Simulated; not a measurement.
# AlGaHO (quartet): one geometry, many settings at a displaced geometry (v2)

What do other methods and options give for AlGaHO (quartet) at this geometry, and how long do they take?

Computed with an electronic-structure code, Gaussian basis. Level: the settings change from run to run.

28 further runs of the same task are left out: 1 for a known fault of the program, 15 that didn't finish, 12 set aside as unsound or not needed. Runs told in other sessions of the task aren't counted.

**1. The geometry**

The geometry is a PBE0/def2-TZVP stationary point (not a proven minimum) with its atoms shifted at random (size 0.100 Å). No spin-orbit coupling is included. The filled d shell of Ga may be among the frozen orbitals whatever the setting's name suggests.

4 atoms, charge 0, spin multiplicity 4.

Atoms are counted from 1 here; the program's logs count them from 0.

Bond lengths: Ga1–Al2 2.513 Å, Al2–O3 1.783 Å, Al2–H4 1.509 Å. Angles: Ga1–Al2–O3 117.9°, Ga1–Al2–H4 123.8°, O3–Al2–H4 116.7°.

**2. BCCD(T) on ROHF/cc-pVDZ**

The input, in.yaml:

```yaml
crystal:
  periodic: [false, false, false]
  atoms:
    - {symbol: Ga, position_ang: [0.051584, -0.061678, 1.114230]}
    - {symbol: Al, position_ang: [-0.113290, 0.545248, -1.318575]}
    - {symbol: O, position_ang: [-0.036669, -0.773544, -2.515687]}
    - {symbol: H, position_ang: [0.046439, 1.949486, -1.846129]}
basis:
  gaussian: {orbitals: cc-pVDZ}
magnetization: {spin_polarized: false, initial_magnetization: 3}
correlation: {method: bccd_t, electrons: outside_noble_gas}
scf: {lower_state_search: off}
```

On the command line:

```
dft run in.yaml --threads 1 --pin off --events-out ev --progress --plain --max-ram 2393MiB
```

The log of the run:

```text
Functional definition: HF
  name "HF"
  cite "Fock, Z. Phys. 61, 126 (1930) doi:10.1007/BF01340294"
  parent pbe
  exchange = exact_x
  correlation = 0
these checks for a lower state are left out or cut short: stability, starts, cluster_reference, orbital_swaps, neighbouring_geometries, increment
675 factors; integrals over basis functions are off by at most 7.4e-4 eV
mean field evaluation 1: about -60956.9716 eV, gradient 4.5e1 eV
mean field evaluation 2: about -60957.0028 eV, gradient 4.5e1 eV
mean field evaluation 4: about -60964.5527 eV, gradient 1.8e1 eV
mean field evaluation 8: about -60967.8167 eV, gradient 1.4e0 eV
mean field evaluation 16: about -60967.8468 eV, gradient 4.5e-4 eV
mean field -60967.84682294 eV, -2240.5270452522 hartree, gradient 6.9e-6 eV, S^2 3.750000; 0 other end points of the search recorded, 0 dependent functions left out
20 core orbitals not correlated, not the lowest: weight in the atoms' cores, before any rotation towards them, 1.000 or more for the frozen orbitals, at most 0.000 for the correlated occupied ones
reference -60967.84682294 eV, -2240.5270452522 hartree; 8, 5 occupied and 36, 39 virtual orbitals, 675 factors
second order -6.21640414 eV of doubles, -0.12164706 eV of singles
cycle   1  -6.96240607 eV  change   -6.2e-1 eV  update   8.8e-2
cycle   2  -7.20970086 eV  change   -2.5e-1 eV  update   3.7e-2
cycle   3  -7.29210054 eV  change   -8.2e-2 eV  update   2.6e-2
cycle   4  -7.28840480 eV  change    3.7e-3 eV  update   1.3e-2
cycle   5  -7.28712392 eV  change    1.3e-3 eV  update   5.7e-3
cycle   6  -7.28763335 eV  change   -5.1e-4 eV  update   2.9e-3
cycle   7  -7.28733491 eV  change    3.0e-4 eV  update   1.7e-3
cycle   8  -7.28773700 eV  change   -4.0e-4 eV  update   1.3e-3
cycle   9  -7.28808318 eV  change   -3.5e-4 eV  update   1.0e-3
cycle  10  -7.28766840 eV  change    4.1e-4 eV  update   8.2e-4
cycle  11  -7.28772084 eV  change   -5.2e-5 eV  update   5.8e-4
cycle  12  -7.28778587 eV  change   -6.5e-5 eV  update   3.3e-4
cycle  13  -7.28783991 eV  change   -5.4e-5 eV  update   1.6e-4
cycle  14  -7.28788408 eV  change   -4.4e-5 eV  update   9.0e-5
cycle  15  -7.28787944 eV  change    4.6e-6 eV  update   6.6e-5
cycle  16  -7.28786856 eV  change    1.1e-5 eV  update   5.9e-5
cycle  17  -7.28786244 eV  change    6.1e-6 eV  update   5.5e-5
cycle  18  -7.28785759 eV  change    4.8e-6 eV  update   5.2e-5
cycle  19  -7.28786178 eV  change   -4.2e-6 eV  update   5.0e-5
cycle  20  -7.28786829 eV  change   -6.5e-6 eV  update   4.7e-5
cycle  21  -7.28787049 eV  change   -2.2e-6 eV  update   4.2e-5
cycle  22  -7.28787192 eV  change   -1.4e-6 eV  update   3.5e-5
cycle  23  -7.28786755 eV  change    4.4e-6 eV  update   2.5e-5
cycle  24  -7.28786689 eV  change    6.6e-7 eV  update   1.9e-5
cycle  25  -7.28786724 eV  change   -3.5e-7 eV  update   1.4e-5
perturbative correction -0.18897503 eV, -0.0069447041 hartree
Total energy: -60975.32366521 eV, -2240.8018141375 hartree
Checks for a lower state left out: stability, starts, cluster_reference, orbital_swaps, neighbouring_geometries, increment
```

Wall time 3.9 s (1 thread of Arm Neoverse V2, shared host).

From the report: correlation -7.4768 eV; largest double amplitude 0.07.

**3. MP2 on UHF/cc-pVDZ**

The input, in.yaml:

```yaml
crystal:
  periodic: [false, false, false]
  atoms:
    - {symbol: Ga, position_ang: [0.051584, -0.061678, 1.114230]}
    - {symbol: Al, position_ang: [-0.113290, 0.545248, -1.318575]}
    - {symbol: O, position_ang: [-0.036669, -0.773544, -2.515687]}
    - {symbol: H, position_ang: [0.046439, 1.949486, -1.846129]}
basis:
  gaussian: {orbitals: cc-pVDZ, point_charges: [{charge: -1.00, position_ang: [2.873, 0.265, -0.737]}]}
magnetization: {spin_polarized: true, initial_magnetization: 3}
correlation: {method: mp2, electrons: valence}
```

The command is unchanged.

The log of the run:

```text
Functional definition: HF
  name "HF"
  cite "Fock, Z. Phys. 61, 126 (1930) doi:10.1007/BF01340294"
  parent pbe
  exchange = exact_x
  correlation = 0
675 factors; integrals over basis functions are off by at most 7.4e-4 eV
mean field evaluation 1: about -60964.1741 eV, gradient 2.2e1 eV
mean field evaluation 2: about -60964.2108 eV, gradient 2.2e1 eV
mean field evaluation 4: about -60968.4529 eV, gradient 3.3e0 eV
mean field evaluation 8: about -60968.7863 eV, gradient 7.0e-1 eV
mean field evaluation 16: about -60968.9299 eV, gradient 2.4e-1 eV
mean field evaluation 32: about -60968.9883 eV, gradient 2.6e-6 eV
mean field evaluation 64: about -60968.9818 eV, gradient 4.9e-1 eV
mean field evaluation 96: about -60967.6765 eV, gradient 4.0e0 eV
mean field evaluation 128: about -60968.9026 eV, gradient 3.0e-1 eV
mean field -60968.98826254 eV, -2240.5689923839 hartree, gradient 2.7e-6 eV, S^2 3.771948; 11 other end points of the search recorded, 0 dependent functions left out
15 core orbitals not correlated: weight in the atoms' cores, before any rotation towards them, 1.000 or more for the frozen orbitals, at most 0.000 for the correlated occupied ones
reference -60968.98826254 eV, -2240.5689923839 hartree; 13, 10 occupied and 36, 39 virtual orbitals, 675 factors
second order -6.52886238 eV of doubles, -0.00000000 eV of singles
Total energy: -60975.51712492 eV, -2240.8089236510 hartree
```

Run time: 7 s. Hardware: 1 thread of Arm Neoverse V2, shared host.

From the report: ⟨S²⟩ of the determinant 3.772 (pure quartet: 3.75).

**4. BCCD(T) on UHF/def2-SVP**

Edit in.yaml of step 3 so:

```diff
@@ -8,4 +8,5 @@
 basis:
-  gaussian: {orbitals: cc-pVDZ, point_charges: [{charge: -1.00, position_ang: [2.873, 0.265, -0.737]}]}
+  gaussian: {orbitals: def2-SVP}
 magnetization: {spin_polarized: true, initial_magnetization: 3}
-correlation: {method: mp2, electrons: valence}
+hamiltonian: {pseudopotentials: {relativity: none}}
+correlation: {method: bccd_t, electrons: outside_noble_gas}
```

Launched as before.

The log of the run:

```text
Functional definition: HF
  name "HF"
  cite "Fock, Z. Phys. 61, 126 (1930) doi:10.1007/BF01340294"
  parent pbe
  exchange = exact_x
  correlation = 0
655 factors; integrals over basis functions are off by at most 1.2e-3 eV
mean field evaluation 1: about -60953.5047 eV, gradient 2.2e1 eV
mean field evaluation 2: about -60953.5301 eV, gradient 2.2e1 eV
mean field evaluation 4: about -60957.8818 eV, gradient 3.3e0 eV
mean field evaluation 8: about -60958.1873 eV, gradient 6.2e-1 eV
mean field evaluation 16: about -60958.2347 eV, gradient 3.3e-4 eV
mean field evaluation 32: about -60958.2340 eV, gradient 8.1e-2 eV
mean field evaluation 64: about -60958.2346 eV, gradient 1.4e-1 eV
mean field evaluation 96: about -60958.2335 eV, gradient 2.6e-1 eV
mean field evaluation 128: about -60956.2793 eV, gradient 3.0e0 eV
mean field evaluation 160: about -60955.5865 eV, gradient 5.3e0 eV
mean field evaluation 192: about -60957.6279 eV, gradient 2.9e-1 eV
mean field evaluation 224: about -60957.9087 eV, gradient 9.0e-3 eV
mean field evaluation 256: about -60956.0266 eV, gradient 2.6e-2 eV
mean field evaluation 288: about -60956.2377 eV, gradient 7.5e-2 eV
mean field evaluation 320: about -60955.0734 eV, gradient 1.2e0 eV
mean field evaluation 352: about -60955.0660 eV, gradient 2.1e0 eV
mean field evaluation 384: about -60955.0451 eV, gradient 7.7e-2 eV
mean field evaluation 416: about -60955.0816 eV, gradient 2.7e-4 eV
mean field evaluation 448: about -60958.0653 eV, gradient 2.0e-1 eV
mean field evaluation 480: about -60957.6301 eV, gradient 2.0e-2 eV
mean field evaluation 512: about -60957.8684 eV, gradient 6.0e-1 eV
mean field evaluation 544: about -60955.3766 eV, gradient 1.5e1 eV
mean field evaluation 576: about -60956.2847 eV, gradient 2.1e0 eV
mean field evaluation 608: about -60957.6094 eV, gradient 1.5e-1 eV
mean field -60958.23470968 eV, -2240.1738066052 hartree, gradient 8.6e-6 eV, S^2 3.771790; 18 other end points of the search recorded, 0 dependent functions left out
determinant -60958.23470968 eV, -2240.1738066052 hartree, with singles and doubles -60965.28769789 eV, -2240.4329991412 hartree
determinant -60958.06884811 eV, -2240.1677113050 hartree, with singles and doubles -60965.10750883 eV, -2240.4263773153 hartree
determinant -60957.90875998 eV, -2240.1618281746 hartree, with singles and doubles -60964.92582425 eV, -2240.4197005301 hartree
determinant -60957.62998457 eV, -2240.1515833675 hartree, with singles and doubles -60964.60429445 eV, -2240.4078845280 hartree
determinant -60956.23811546 eV, -2240.1004331211 hartree, with singles and doubles -60963.30811514 eV, -2240.3602508172 hartree
determinant -60956.02584706 eV, -2240.0926324012 hartree, with singles and doubles -60963.11887961 eV, -2240.3532965395 hartree
determinant -60955.08162301 eV, -2240.0579328075 hartree, with singles and doubles -60962.28197866 eV, -2240.3225409968 hartree
determinant -60958.23470968 eV, -2240.1738066052 hartree, with singles and doubles -60965.29026342 eV, -2240.4330934227 hartree
determinant -60958.06884811 eV, -2240.1677113050 hartree, with singles and doubles -60965.10967486 eV, -2240.4264569155 hartree
determinant -60957.90875998 eV, -2240.1618281746 hartree, with singles and doubles -60964.92904593 eV, -2240.4198189250 hartree
20 core orbitals not correlated, not the lowest: weight in the atoms' cores, before any rotation towards them, 1.000 or more for the frozen orbitals, at most 0.000 for the correlated occupied ones
reference -60958.23470968 eV, -2240.1738066052 hartree; 8, 5 occupied and 41, 44 virtual orbitals, 655 factors
second order -6.10856796 eV of doubles, -0.00000000 eV of singles
cycle   1  -7.03852395 eV  change    1.7e-2 eV  update   9.2e-3
cycle   2  -7.03811718 eV  change    4.1e-4 eV  update   2.8e-3
cycle   3  -7.03751784 eV  change    6.0e-4 eV  update   1.6e-3
cycle   4  -7.03698592 eV  change    5.3e-4 eV  update   8.1e-4
cycle   5  -7.03762223 eV  change   -6.4e-4 eV  update   4.6e-4
cycle   6  -7.03768317 eV  change   -6.1e-5 eV  update   2.1e-4
cycle   7  -7.03768760 eV  change   -4.4e-6 eV  update   1.2e-4
cycle   8  -7.03766267 eV  change    2.5e-5 eV  update   9.3e-5
cycle   9  -7.03766329 eV  change   -6.2e-7 eV  update   7.5e-5
cycle  10  -7.03766103 eV  change    2.3e-6 eV  update   5.8e-5
cycle  11  -7.03765971 eV  change    1.3e-6 eV  update   3.9e-5
cycle  12  -7.03765963 eV  change    7.5e-8 eV  update   2.4e-5
cycle  13  -7.03765793 eV  change    1.7e-6 eV  update   1.7e-5
cycle  14  -7.03765873 eV  change   -8.0e-7 eV  update   1.4e-5
perturbative correction -0.18385647 eV, -0.0067566007 hartree
Total energy: -60965.45622488 eV, -2240.4391923938 hartree
```

Run time: 43 s. Hardware: 1 thread of Arm Neoverse V2, shared host.

From the report: ⟨S²⟩ of the determinant 3.772 (pure quartet: 3.75); correlation -7.2215 eV; largest double amplitude 0.06.

**5. HF (UHF)/cc-pVDZ**

Edit in.yaml of step 4 so:

```diff
@@ -8,5 +8,6 @@
 basis:
-  gaussian: {orbitals: def2-SVP}
+  gaussian: {orbitals: cc-pVDZ}
 magnetization: {spin_polarized: true, initial_magnetization: 3}
-hamiltonian: {pseudopotentials: {relativity: none}}
-correlation: {method: bccd_t, electrons: outside_noble_gas}
+hamiltonian: {xc: hf}
+accuracy: high
+output: {orbitals: {seedname: orbitals}}
```

Same command.

The log of the run:

```text
Functional definition: HF
  name "HF"
  cite "Fock, Z. Phys. 61, 126 (1930) doi:10.1007/BF01340294"
  parent pbe
  exchange = exact_x
  correlation = 0
1308 factors; integrals over basis functions are off by at most 4.5e-9 eV
mean field evaluation 1: about -60963.6046 eV, gradient 2.1e1 eV
mean field evaluation 2: about -60963.6499 eV, gradient 2.1e1 eV
mean field evaluation 4: about -60967.7231 eV, gradient 3.2e0 eV
mean field evaluation 8: about -60968.0110 eV, gradient 6.1e-1 eV
mean field evaluation 16: about -60968.0591 eV, gradient 2.1e-4 eV
mean field evaluation 32: about -60967.9692 eV, gradient 2.8e-1 eV
mean field evaluation 64: about -60967.9966 eV, gradient 1.9e-1 eV
mean field evaluation 96: about -60967.6066 eV, gradient 2.2e0 eV
mean field evaluation 128: about -60967.6607 eV, gradient 1.4e0 eV
mean field evaluation 160: about -60966.6317 eV, gradient 3.6e-1 eV
mean field evaluation 192: about -60965.9377 eV, gradient 1.4e1 eV
mean field evaluation 224: about -60967.6741 eV, gradient 5.9e-1 eV
mean field evaluation 256: about -60966.9156 eV, gradient 1.6e0 eV
mean field evaluation 288: about -60968.0591 eV, gradient 4.6e-4 eV
mean field -60968.05906095 eV, -2240.5348448553 hartree, gradient 1.3e-8 eV, S^2 3.773984; 4 other end points of the search recorded, 0 dependent functions left out
reference -60968.05906095 eV, -2240.5348448553 hartree; 28, 25 occupied and 36, 39 virtual orbitals, 1308 factors
Total energy: -60968.05906095 eV, -2240.5348448553 hartree
```

It took 10 s on 1 thread of Arm Neoverse V2, shared host.

From the report: ⟨S²⟩ of the determinant 3.774 (pure quartet: 3.75).

(Continued in part 2 of 2.)
